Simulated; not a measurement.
# Cd: energies, forces and stress near the listed structure, part 2 of 2

How do energy, forces, pressure and gap of Cd change under moves of single atoms, further strains and shifts, swapped elements? Each case is one self-consistent run.

DFT PBEsol, scalar-relativistic, plane waves, PAW. The steps go on from the part before.

**8. A single atom displaced**

What differs from the listed cell: atom 4 (Cd) moved by 0.04 Å.

Input file input.yaml:

```yaml
crystal:
  lattice:
    - [3.0930676374, 0.0, 0.0]
    - [-1.5465338187, 2.6786751496, 0.0]
    - [0.0, 0.0, 10.43073696]
  atoms:
    - { symbol: Cd, position: [0.0, 0.0, 0.0] }
    - { symbol: Cd, position: [0.33333333, 0.66666667, 0.25] }
    - { symbol: Cd, position: [0.0, 0.0, 0.5] }
    - { symbol: Cd, position: [0.6812153334, 0.33333333, 0.75] }
basis:
  ecutwfc: 420
kpoints:
  mp_grid: { grid: [15, 15, 4] }
hamiltonian:
  xc: pbesol
scf:
  occupations: { method: gaussian, width: 0.1 }
output:
  forces: true
  stress: true
  eigenvalues: true
  populations: true
```

On the command line:

```sh
$ dft run input.yaml --threads 1 --pin off --max-ram 1331MiB --backend cpu --events-out ev --progress --plain --runs-dir out
```

What it wrote:

```text
Warning: RAYON_NUM_THREADS=1 ignored (pool sized by the plan → 1); use --threads N
Engine: dft, x86_64-unknown-linux-gnu
Pseudopotentials: kind: paw
Pseudopotential: Cd, paw, valence charge 20, recommended cutoff 420 eV (normal), Cd.paw
Functional definition: PBEsol
  exchange = pbesol_x
  correlation = pbesol_c
Crystal: 4 atoms, lattice volume = 86.422 Å³
Basis set: ecut = 420 eV, 1679 PW (Γ), exchange–correlation on 48×48×144 points (8 copies of the dense FFT grid, shifted against one another)
Bands: 48, of which v1, the nominal top of the filled ones, is band 40 counted from 1 (39 counted from 0)
Symmetry: 2 space group operations
Space group: Pm (ITA 6), of the structure as read, at distance tolerance 4.4e-5 Å
k-points: 339 of 900 (time reversal used)
Non-local potential: Cd, projectors of the file, l = 0: 3, l = 1: 2, l = 2: 2, l = 3: 1
PAW form: soft (Blöchl's): semilocal exchange-correlation on the pseudo side does not see the compensation charge
PAW frozen core: Cd, regenerated for the run's functional, and the local potential with it (the file was generated under x = pbe(κ = 0.804, μ = 0.2195149727645171), c = pbe(β = 0.06672455060314922))
PAW one-centre angular grid: Cd, 590 points (default); XC on 64 Gauss nodes
Initial density: superposition of atomic densities (neutral atoms: chi_scale 0, normalization atom), corrected by the library's trained network
Initial wavefunctions: pseudopotential atomic-orbital guess
Functional: x = pbesol(κ = 0.804, μ = 0.12345679012345678), c = pbesol(β = 0.046)
SCF iter   1: F=—  HF=-32736.157381 eV  |F-HF|=—  |Δ(HF+E_count)|=         —  Δρ=5.71e-3  dr2=2.40e-2  ethr=1.77e-3  ⟨swp⟩=6.3  Hψ=55403  notcnv=0  defer=123
preconditioner: auto → Kerker (q_TF=auto, 2.693 Å⁻¹)  [metal: Δε(μ)=0.001 eV  Ē_g=12.920 eV  σ=0.100 eV  W_gap=0.00  n_scr=38 (ndim 8)  ℏωp=27.7 eV  f_vac=0.000  D(μ)=2.00/eV (n_scr^D=6)]
SCF iter   2: F=—  HF=-32736.150900 eV  |F-HF|=—  |Δ(HF+E_count)|=   6.48e-3  Δρ=1.72e-3  dr2=2.95e-3  ethr=2.99e-5  ⟨swp⟩=2.1  Hψ=25588  notcnv=0  defer=161
SCF iter   3: F=—  HF=-32736.150000 eV  |F-HF|=—  |Δ(HF+E_count)|=   9.00e-4  Δρ=5.90e-4  dr2=3.89e-4  ethr=3.69e-6  ⟨swp⟩=2.1  Hψ=21462  notcnv=0  defer=161
SCF iter   4: F=—  HF=-32736.149906 eV  |F-HF|=—  |Δ(HF+E_count)|=   9.37e-5  Δρ=1.27e-4  dr2=3.13e-5  ethr=4.86e-7  ⟨swp⟩=2.1  Hψ=23433  notcnv=0  defer=161
SCF iter   5: F=—  HF=-32736.149938 eV  |F-HF|=—  |Δ(HF+E_count)|=   3.14e-5  Δρ=3.73e-5  dr2=2.09e-6  ethr=3.91e-8  ⟨swp⟩=2.0  Hψ=16283  notcnv=0  defer=161
SCF iter   6: F=-32736.149937 eV  HF=-32736.149937 eV  |F-HF|=2.67e-8  |Δ(HF+E_count)|=   4.75e-7  Δρ=7.23e-6  dr2=4.96e-8  ethr=1.25e-10  ⟨swp⟩=7.3  Hψ=72572  notcnv=0
SCF 1 converged in 6 iterations: F = -32736.149937 eV  dr2 = 4.96e-8
SCF converged after 6 iterations
Free energy (F): -32736.149937 eV
Harris-Foulkes:  -32736.149937 eV  (|F-HF|=2.67e-8)
Internal energy: -32736.139904 eV  (E = F + TS)
E sigma→0 (E₀):  -32736.144921 eV
Entropy (-TS):   -0.010033 eV (-2.508 meV/atom)
Fermi energy:    14.523061 eV
--- Per-component energies (eV) ---
  E_band       = -1583.634139
  E_kinetic    = 2018.945867
  E_local      = -11692.870448  (includes V_loc(G=0)·N_el)
  E_nonlocal   = 141.078977
  E_hartree    = 5493.327107
  E_xc         = -703.057206
  E_vxc        = -885.795310  (∫ρ·V_xc dr)
  E_paw        = -16050.808033  (= ΣΔE_a)
  E_vpaw       = -2151.627580  (= ΣTr[D̂ρ^β])
  E_aug_tail   = 0.000045  (compensation charges beyond the density's cutoff)
  E_ewald      = -11944.124052
  E_core_change = 1.367839  (= ΣΔE_core)
  E_smearing   = -0.010033  (= −TS)
  E_closure    = 0.000000  (closes the sum)
  Σ components = -32736.149937   (vs F -32736.149937, Δ=0.00e0)
--- Forces (eV/Å), atoms counted from 1 ---
  atom   1  Cd     0.00806624    -0.00048722     0.00075469
  atom   2  Cd    -0.00346443     0.00003264    -0.00000000
  atom   3  Cd     0.00806624    -0.00048722    -0.00075469
  atom   4  Cd    -0.01266699     0.00094181     0.00000000
  max |Σ_I F_I| component: 1.06e-6 eV/Å
--- Stress (GPa, compression-positive) ---
       -1.837109       0.136193       0.000000
        0.136193      -1.837708      -0.000000
        0.000000      -0.000000      -1.677847
  P = ⅓ Tr σ = -1.7842 GPa (-17.842 kbar)
--- Band table (eV; the first three rows and the last of 339) ---
  k-point 0: bands = ["-88.4054", "-88.4053", "-88.3913", "-88.3912", "-49.4970", "-49.4855", "-49.4745", "-49.4698", "-49.4695", "-49.4694", "-49.4691", "-49.4629", "-49.4534", "-49.4531", "-49.4530", "-49.4527", "4.8106", "5.0316", "5.0499", "5.2728", "5.3544", "5.3551", "5.3745", "5.3749", "5.4275", "5.4277", "5.4606", "5.4636", "5.5572", "5.7537", "5.7740", "5.9112", "5.9130", "5.9894", "5.9937", "6.1529", "6.1710", "7.2739", "7.2866", "11.8936", "12.7382", "20.0891", "20.0900", "27.2193", "27.3057", "27.3762", "27.3837", "28.0029"]
  k-point 1: bands = ["-88.4054", "-88.4053", "-88.3913", "-88.3912", "-49.4959", "-49.4883", "-49.4718", "-49.4697", "-49.4695", "-49.4694", "-49.4692", "-49.4641", "-49.4533", "-49.4531", "-49.4530", "-49.4527", "4.8278", "4.9513", "5.1311", "5.2570", "5.3626", "5.3633", "5.3840", "5.3843", "5.4170", "5.4175", "5.4475", "5.4504", "5.6636", "5.7712", "5.7902", "5.8709", "5.8803", "6.0321", "6.0360", "6.1366", "6.1530", "6.5280", "8.2379", "10.7215", "14.0842", "17.9470", "22.3247", "26.6211", "27.2754", "27.3852", "27.4556", "27.6059"]
  k-point 2: bands = ["-88.4054", "-88.4053", "-88.3913", "-88.3913", "-49.4927", "-49.4926", "-49.4697", "-49.4695", "-49.4694", "-49.4693", "-49.4673", "-49.4673", "-49.4532", "-49.4532", "-49.4529", "-49.4529", "4.8770", "4.8771", "5.2068", "5.2079", "5.3819", "5.3826", "5.3840", "5.3851", "5.4177", "5.4197", "5.4210", "5.4235", "5.8082", "5.8222", "5.8237", "5.8383", "5.9874", "5.9875", "6.0841", "6.0962", "6.0989", "6.1102", "9.3919", "9.3919", "15.9337", "15.9338", "24.5808", "24.5808", "27.4072", "27.4202", "27.6026", "27.6445"]
  k-point 338: bands = ["-88.4032", "-88.4032", "-88.3892", "-88.3892", "-49.5009", "-49.5008", "-49.4891", "-49.4891", "-49.4787", "-49.4785", "-49.4785", "-49.4781", "-49.4688", "-49.4683", "-49.4616", "-49.4615", "4.8043", "4.8047", "4.9337", "4.9402", "4.9705", "4.9770", "5.2795", "5.2840", "5.5140", "5.5182", "5.9122", "5.9274", "6.0002", "6.0097", "6.0918", "6.0940", "6.1906", "6.1928", "6.2481", "6.2496", "10.8451", "10.8453", "13.6349", "13.6375", "14.5107", "14.5164", "17.2790", "17.2850", "20.0051", "20.0124", "21.2898", "21.2917"]
--- Löwdin populations: 4 sites ---
  site symbol       q [e]
     0     Cd     19.4933
     1     Cd     19.5047
     2     Cd     19.4933
     3     Cd     19.5047
  spilling = 0.025049 (of n_electrons = 80.000000)
```

It took 42 s on 1 thread of an x86-64 CPU, shared host; peak memory 1.1 GiB.

Per atom:

| atom | Löwdin electrons |
| --- | --- |
| Cd1 | 19.49 |
| Cd2 | 19.50 |
| Cd3 | 19.49 |
| Cd4 | 19.50 |

The Löwdin counts miss 2.00 of the 80 electrons, which the atomic orbitals do not span, so they are no charges.

**9. Summary of results**

What follows sums up all 2 parts.

```
step                                                case  energy (meV/atom)  pressure (GPa)  largest force (eV/Å)  gap on the mesh (eV)
   2                      a distortion of lower symmetry               +0.0            -4.7                  0.02                  0.00
   4  substitution of an element, cell strained: Cd → Hg                n/a            35.9                  0.00                  0.00
   5                      a distortion of lower symmetry             +34.5*             6.8                  1.38                  0.00
   7         one element swapped, cell strained: Cd → Zn                n/a            -9.1                  0.00                  0.00
   8                             a single atom displaced             -30.5*            -1.8                  0.01                  0.00
```

Energies are counted from step 2, with the smearing taken to zero; a star marks another k mesh, which can shift energies by itself, so starred rows don't rank against the others. Other atoms or functionals have another zero of energy (n/a). A gap of 0.00 means none on the mesh at this level.

Among the distorted cells of the listed formula and level the largest force, 1.38 eV/Å, acts on Cd2 in step 5. The distorted cells of the listed formula and level show no gap on the mesh. Spin-orbit coupling is left out for Hg.
